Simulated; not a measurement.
## GaGe: the effect of target pressure

Crystal: GaGe.

```xyz
2
Lattice="0.0000 2.8978 2.8978 2.8978 0.0000 2.8978 2.8978 2.8978 0.0000" Properties=species:S:1:pos:R:3 pbc="T T T"
Ge    0.0000    0.0000    0.0000
Ga    1.4489    1.4489    1.4489
```

The cell comes from a database or a generator and needn't be the stable form of this composition.

Alike in all runs:

- Program: an electronic-structure code
- Task: relaxation of cell and atoms
- Functional: PBE
- Potentials or basis: built-in PAW
- Cutoff: 420 eV (not typed: the program's choice for these potentials)
- k mesh: 8 × 8 × 8
- Occupations: fermi-dirac, width 0.05 eV
- Spin: no spin polarisation

Each run relaxes the cell or the atoms first.

Problem. One run gave: relaxed volume 23.53 Å³/atom. Which target pressure did it use?
A. 10 GPa
B. 2 GPa
C. 30 GPa
D. 5 GPa
E. 0 GPa

Solution. B.

```csv
target pressure,relaxed volume (Å³/atom)
0 GPa,24.45
2 GPa,23.53
5 GPa,22.46
10 GPa,21.05
20 GPa,19.22
30 GPa,17.97
```

Caveats: the plane-wave basis is chosen anew once the cell has moved, so the energies of steps on either side of that aren't comparable; the volume moved by over 15 % (some runs).

Cost: 6 timed runs behind this (PBE cell relaxation; inputs of 2 atoms) took 6.2 to 9.1 s of wall time each (median 7.5 s), on 2 threads of Arm Neoverse V2. Launch command: `dft run input.yaml --threads 2 --pin off --max-ram 5632MiB --backend cpu --events-out ev --progress --plain --runs-dir out`. The hosts were shared with other jobs. The program was a development build.
